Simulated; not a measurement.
# BiRuO4: from a guess to a relaxed structure, part 2 of 2

The task: take a trial cell of BiRuO4 to zero force and stress.

DFT PBE, scalar-relativistic, plane waves, PAW. Earlier steps stand in the parts before.

## Step 4: Variant: xc_grid 3

Contents of input.yaml:

```yaml
crystal:
  lattice:
    - [0.0, 3.3250257982, 3.3250257982]
    - [3.3250257982, 0.0, 3.3250257982]
    - [3.3250257982, 3.3250257982, 0.0]
  atoms:
    - { symbol: Bi, position: [0.75, 0.75, 0.75] }
    - { symbol: Ru, position: [0.0, 0.0, 0.0], spin: 2.5 }
    - { symbol: O, position: [0.3744876688, 0.3744876688, 0.8765369935], spin: 1.28 }
    - { symbol: O, position: [0.8765369935, 0.3744876688, 0.3744876688], spin: 1.28 }
    - { symbol: O, position: [0.3744876688, 0.8765369935, 0.3744876688], spin: 1.28 }
    - { symbol: O, position: [0.3744876688, 0.3744876688, 0.3744876688], spin: 1.28 }
basis:
  ecutwfc: 420
  xc_grid: 3
kpoints:
  mp_grid: { grid: [10, 10, 10] }
hamiltonian:
  xc: pbe
scf:
  occupations: { method: gaussian, width: 0.1 }
output:
  forces: true
  eigenvalues: true
  stress: true
magnetization:
  spin_polarized: true
```

Launch:

```sh
$ dft run input.yaml --threads 1 --pin off --max-ram 2560MiB --backend cpu --events-out ev --progress --plain --runs-dir out
```

What it wrote:

```text
Warning: RAYON_NUM_THREADS=1 ignored (pool sized by the plan → 1); use --threads N
Engine: dft, x86_64-unknown-linux-gnu
Pseudopotentials: kind: paw
Pseudopotential: Bi, paw, valence charge 15, recommended cutoff 420 eV (normal), Bi.paw
Pseudopotential: Ru, paw, valence charge 16, recommended cutoff 420 eV (normal), Ru.paw
Pseudopotential: O, paw, valence charge 6, recommended cutoff 420 eV (normal), O.paw
Functional definition: PBE
  parameter kappa = 0.804
  parameter beta = 0.06672455060314922
  exchange = pbe_x(kappa = kappa, mu = beta*pi^2/3)
  correlation = pbe_c(beta = beta)
Crystal: 6 atoms, lattice volume = 73.522 Å³
Basis set: ecut = 420 eV, 1459 PW (Γ), exchange–correlation on 96×96×96 points (27 copies of the dense FFT grid, shifted against one another)
Bands: 38, of which v1, the nominal top of the filled ones, is band 28 counted from 1 (27 counted from 0)
Symmetry: 24 space group operations
Space group: F-43m (ITA 216), of the structure as read, at distance tolerance 4.2e-5 Å
Magnetic group: BNS 216.74 (UNI 1576), of the structure as read, at distance tolerance 4.2e-5 Å
k-points: 47 of 1000 (time reversal used)
Non-local potential: Bi, projectors of the file, l = 0: 2, l = 1: 2, l = 2: 2, l = 3: 2
Non-local potential: Ru, projectors of the file, l = 0: 3, l = 1: 2, l = 2: 2, l = 3: 1
Non-local potential: O, projectors of the file, l = 0: 2, l = 1: 2, l = 2: 1
PAW form: soft (Blöchl's): semilocal exchange-correlation on the pseudo side does not see the compensation charge
PAW one-centre angular grid: Bi, 590 points (default); XC on 64 Gauss nodes
PAW one-centre angular grid: Ru, 590 points (default); XC on 64 Gauss nodes
PAW one-centre angular grid: O, 110 points (default); XC on 64 Gauss nodes
Initial density: superposition of atomic densities (chi_scale 0.1, normalization cell, long waves kept (reshape's long-wave potential 0.03 eV rms))
Starting moments: Σ|m| = 7.62 μB on 5 of 6 sites
Initial wavefunctions: pseudopotential atomic-orbital guess
Functional: x = pbe(κ = 0.804, μ = 0.2195149727645171), c = pbe(β = 0.06672455060314922)
SCF iter   1: F=—  HF=-20530.403530 eV  |F-HF|=—  |Δ(HF+E_count)|=         —  Δρ=6.06e-2 (↑5.37e-2 ↓6.06e-2)  dr2=1.23e1  dr2_m=3.35e-1  M=5.402 μB ∫|m|=5.599 μB  β_m=0.30  ethr=3.10e-3  ⟨swp⟩=8.7  Hψ=14885  notcnv=0
Mixer restart at iter 1: flushing history
preconditioner: auto → Kerker (q_TF=auto, 2.599 Å⁻¹)  [metal: Δε(μ)=0.010 eV  Ē_g=14.719 eV  σ=0.100 eV  W_gap=0.06  n_scr=14 (ndim 8)  ℏωp=29.7 eV  f_vac=0.000  D(μ)=8.44/eV (n_scr^D=112)]
spin=Collinear: Kerker preconditioning applied to the charge; magnetization (m = ρ↑ − ρ↓) channel mixes plain (no charge-response kernel on spin).
SCF iter   2: F=—  HF=-20528.855555 eV  |F-HF|=—  |Δ(HF+E_count)|=    1.55e0  Δρ=4.30e-2 (↑2.07e-2 ↓4.30e-2)  dr2=3.81e0  dr2_m=3.38e-1  M=6.572 μB ∫|m|=6.813 μB  β_m=0.43  ethr=3.10e-3  ⟨swp⟩=2.4  Hψ=6468  notcnv=0  defer=289
SCF iter   3: F=—  HF=-20528.153261 eV  |F-HF|=—  |Δ(HF+E_count)|=   7.02e-1  Δρ=1.89e-2 (↑1.89e-2 ↓1.42e-2)  dr2=2.89e-1  dr2_m=1.22e-1  M=6.999 μB ∫|m|=7.291 μB  β_m=0.55  ethr=3.10e-3  ⟨swp⟩=2.4  Hψ=6080  notcnv=0  defer=294
SCF iter   4: F=—  HF=-20528.600028 eV  |F-HF|=—  |Δ(HF+E_count)|=         —  Δρ=1.23e-2 (↑9.34e-3 ↓1.23e-2)  dr2=1.42e-1  dr2_m=4.93e-2  M=7.000 μB ∫|m|=7.318 μB  β_m=0.55  ethr=5.25e-4  ⟨swp⟩=2.3  Hψ=5888  notcnv=0  defer=297
Mixer restart at iter 4: flushing history
SCF iter   5: F=—  HF=-20528.781413 eV  |F-HF|=—  |Δ(HF+E_count)|=   1.81e-1  Δρ=9.35e-3 (↑4.78e-3 ↓9.35e-3)  dr2=8.49e-2  dr2_m=2.38e-2  M=7.000 μB ∫|m|=7.327 μB  β_m=0.78  ethr=2.59e-4  ⟨swp⟩=2.0  Hψ=4943  notcnv=0  defer=297
SCF iter   6: F=—  HF=-20528.854063 eV  |F-HF|=—  |Δ(HF+E_count)|=   7.27e-2  Δρ=2.45e-3 (↑2.45e-3 ↓1.76e-3)  dr2=1.27e-2  dr2_m=2.76e-4  M=7.000 μB ∫|m|=7.338 μB  β_m=0.89  ethr=1.54e-4  ⟨swp⟩=2.0  Hψ=6353  notcnv=0  defer=303
SCF iter   7: F=—  HF=-20528.855767 eV  |F-HF|=—  |Δ(HF+E_count)|=   1.70e-3  Δρ=5.91e-4 (↑5.32e-4 ↓5.91e-4)  dr2=9.12e-4  dr2_m=2.86e-5  M=7.000 μB ∫|m|=7.340 μB  β_m=0.94  ethr=2.31e-5  ⟨swp⟩=2.7  Hψ=6370  notcnv=0  defer=302
SCF iter   8: F=—  HF=-20528.856507 eV  |F-HF|=—  |Δ(HF+E_count)|=   7.40e-4  Δρ=4.46e-4 (↑1.75e-4 ↓4.46e-4)  dr2=2.05e-4  dr2_m=2.73e-5  M=7.000 μB ∫|m|=7.341 μB  β_m=0.96  ethr=1.66e-6  ⟨swp⟩=2.0  Hψ=6001  notcnv=0  defer=302
SCF iter   9: F=—  HF=-20528.856566 eV  |F-HF|=—  |Δ(HF+E_count)|=   5.83e-5  Δρ=9.75e-5 (↑4.52e-5 ↓9.75e-5)  dr2=1.64e-5  dr2_m=1.10e-6  M=7.000 μB ∫|m|=7.342 μB  β_m=0.98  ethr=3.72e-7  ⟨swp⟩=2.0  Hψ=5088  notcnv=0  defer=302
SCF iter  10: F=—  HF=-20528.856543 eV  |F-HF|=—  |Δ(HF+E_count)|=   2.32e-5  Δρ=3.19e-5 (↑1.11e-5 ↓3.19e-5)  dr2=1.54e-6  dr2_m=1.77e-7  M=7.000 μB ∫|m|=7.342 μB  β_m=0.99  ethr=2.98e-8  ⟨swp⟩=2.4  Hψ=5409  notcnv=0  defer=302
SCF iter  11: F=—  HF=-20528.856543 eV  |F-HF|=—  |Δ(HF+E_count)|=   3.02e-7  Δρ=1.13e-5 (↑4.08e-6 ↓1.13e-5)  dr2=1.60e-7  dr2_m=2.37e-8  M=7.000 μB ∫|m|=7.342 μB  β_m=1.00  ethr=2.80e-9  ⟨swp⟩=2.0  Hψ=5240  notcnv=0  defer=302
SCF iter  12: F=—  HF=-20528.856543 eV  |F-HF|=—  |Δ(HF+E_count)|=   8.72e-9  Δρ=2.31e-6 (↑1.66e-6 ↓2.31e-6)  dr2=9.70e-9  dr2_m=7.90e-10  M=7.000 μB ∫|m|=7.342 μB  β_m=1.00  ethr=2.90e-10  ⟨swp⟩=2.0  Hψ=4928  notcnv=0  defer=302
SCF iter  13: F=-20528.856543 eV  HF=-20528.856543 eV  |F-HF|=2.34e-9  |Δ(HF+E_count)|=  4.69e-10  Δρ=1.22e-6 (↑3.98e-7 ↓1.22e-6)  dr2=3.00e-9  dr2_m=1.62e-10  M=7.000 μB ∫|m|=7.342 μB  ethr=1.76e-11  ⟨swp⟩=7.4  Hψ=14176  notcnv=0
SCF 1 converged in 13 iterations: F = -20528.856543 eV  dr2 = 3.00e-9
SCF converged after 13 iterations
Magnetization: 7.0000 μB (31.0000 up, 24.0000 down)
Absolute magnetization: 7.3446 μB (∫|ρ↑−ρ↓|, with the PAW one-centre terms)
Spin contamination: 0.0701 ħ² per cell (⟨S²⟩ above its minimum at these occupations)
Per-site moments (μB) at R_I (Å): [(-0.06991863541233165, 1.137674640062983), (2.2842118974092678, 1.1368271542449613), (1.167079314221803, 0.9658735997630157), (1.1670793142218032, 0.9658735997630157), (1.1670793142218046, 0.9658735997630157), (1.1670793142218039, 0.9658735997630157)]
Free energy (F): -20528.856543 eV
Harris-Foulkes:  -20528.856543 eV  (|F-HF|=2.34e-9)
Internal energy: -20528.842158 eV  (E = F + TS)
E sigma→0 (E₀):  -20528.849350 eV
Entropy (-TS):   -0.014385 eV (-2.398 meV/atom)
Fermi energy:    11.477323 eV
--- Per-component energies (eV) ---
  E_band       = -222.515034
  E_kinetic    = 1492.795721
  E_local      = -3800.262604  (includes V_loc(G=0)·N_el)
  E_nonlocal   = 1109.715080
  E_hartree    = 1186.751111
  E_xc         = -627.838453
  E_vxc        = -747.549380  (∫ρ·V_xc dr)
  E_paw        = -14755.083261  (= ΣΔE_a)
  E_vpaw       = -650.723793  (= ΣTr[D̂ρ^β])
  E_aug_tail   = 0.008315  (compensation charges beyond the density's cutoff)
  E_ewald      = -5134.928067
  E_smearing   = -0.014385  (= −TS)
  E_closure    = -0.000000  (closes the sum)
  Σ components = -20528.856543   (vs F -20528.856543, Δ=0.00e0)
--- Forces (eV/Å), atoms counted from 1 ---
  atom   1  Bi     0.00000000    -0.00000000    -0.00000000
  atom   2  Ru    -0.00000000     0.00000000    -0.00000000
  atom   3  O      0.00004198     0.00004198    -0.00004198
  atom   4  O     -0.00004198     0.00004198     0.00004198
  atom   5  O      0.00004198    -0.00004198     0.00004198
  atom   6  O     -0.00004198    -0.00004198    -0.00004198
  max |Σ_I F_I| component: 9.60e-17 eV/Å
--- Stress (GPa, compression-positive) ---
        0.007221      -0.000000       0.000000
        0.000000       0.007221      -0.000000
        0.000000      -0.000000       0.007221
  P = ⅓ Tr σ = 0.0072 GPa (0.072 kbar)
--- Band table (eV; the first three rows and the last of 94) ---
  k-point 0 ↑: bands = ["-61.6693", "-31.7398", "-31.7398", "-31.7398", "-11.4620", "-11.4620", "-11.4620", "-11.4302", "-11.4302", "-8.4356", "-5.6914", "-5.6914", "-5.6914", "1.6898", "5.1178", "5.6013", "5.6013", "5.6013", "6.6160", "6.6160", "9.6848", "9.6848", "9.6848", "10.3280", "10.3280", "10.3280", "10.7887", "10.7887", "11.1536", "11.1536", "11.1536", "14.2950", "14.2950", "14.2950", "16.2790", "21.9425", "21.9425", "21.9425"]
  k-point 1 ↑: bands = ["-61.6693", "-31.7400", "-31.7398", "-31.7398", "-11.4627", "-11.4616", "-11.4616", "-11.4306", "-11.4306", "-8.3875", "-5.7582", "-5.6934", "-5.6934", "1.5835", "5.1826", "5.6267", "5.6267", "5.8727", "6.6730", "6.6730", "9.5471", "9.5775", "9.5775", "10.2983", "10.2983", "10.3310", "10.7543", "10.7543", "11.0085", "11.1577", "11.1577", "13.9149", "14.3984", "14.3984", "16.9509", "21.6770", "21.9317", "21.9317"]
  k-point 2 ↑: bands = ["-61.6693", "-31.7403", "-31.7399", "-31.7399", "-11.4648", "-11.4605", "-11.4605", "-11.4315", "-11.4315", "-8.2491", "-5.9448", "-5.6987", "-5.6987", "1.3534", "5.3874", "5.7020", "5.7020", "6.4953", "6.8326", "6.8326", "9.2597", "9.2597", "9.2955", "10.2929", "10.2929", "10.3383", "10.6037", "10.6230", "10.6230", "11.1638", "11.1638", "13.3681", "14.6631", "14.6631", "17.9963", "21.3580", "21.9136", "21.9136"]
  k-point 46 ↓: bands = ["-59.9437", "-29.9125", "-29.9121", "-29.9117", "-11.4905", "-11.4779", "-11.4746", "-11.4654", "-11.4524", "-5.2436", "-5.2038", "-3.8331", "-3.7940", "0.7544", "6.6050", "7.4976", "8.2805", "9.1382", "9.4080", "9.6505", "9.8982", "10.3007", "10.5297", "10.7026", "11.2970", "11.4363", "12.2095", "12.3475", "12.5834", "13.2553", "13.3701", "14.5692", "15.2111", "15.5506", "18.7343", "22.2428", "22.5644", "23.9657"]
```

Wall time 23 s (1 thread of Intel Xeon Platinum 8488C (Sapphire Rapids), shared host); peak memory 0.56 GiB.

| run | ending | energy change | pressure (GPa) | gap (eV) | abs. moment (μB) | force (eV/Å) | cycles | time |
| --- | --- | --- | --- | --- | --- | --- | --- | --- |
| step 3 | converged | 0 | 0.0 | 0.00 | 7.34 | 0.00 | - | 2.1 min |
| variant | converged | 0.0 meV/atom | 0.0 | 0.00 | 7.34 | 0.00 | 13 | 23 s |

Changing the numerical grids hardly moves the energy: 0.0 meV/atom.

## Step 5: Summary of results

The summary covers parts 1 to 2. Changes of volume or cell count from the first structure of part 1.

| quantity | value |
| --- | --- |
| symmetry at the end (tolerance 0.05 Å) | space group F-43m (No. 216) |
| conventional cell | a = 6.650 Å, b = 6.650 Å, c = 6.650 Å, α = 90.00°, β = 90.00°, γ = 90.00° |
| volume | 12.25 Å³/atom |
| energy over the elements (uncorrected; H, N, O, F and Cl as molecules) | +1.04 eV/atom |
| gap on the mesh | none (metal) |
| total moment | 7.00 μB/cell |

What this shows: The space group F-43m (No. 216) is kept, and the volume per atom grows by 1.2 % from the first guess. The formation energy is positive, so the separate elements lie lower. No finished test with a distortion of lower symmetry is shown, so the end may be a saddle point. The runs treat Bi without spin-orbit coupling. Other magnetic orders were not searched.
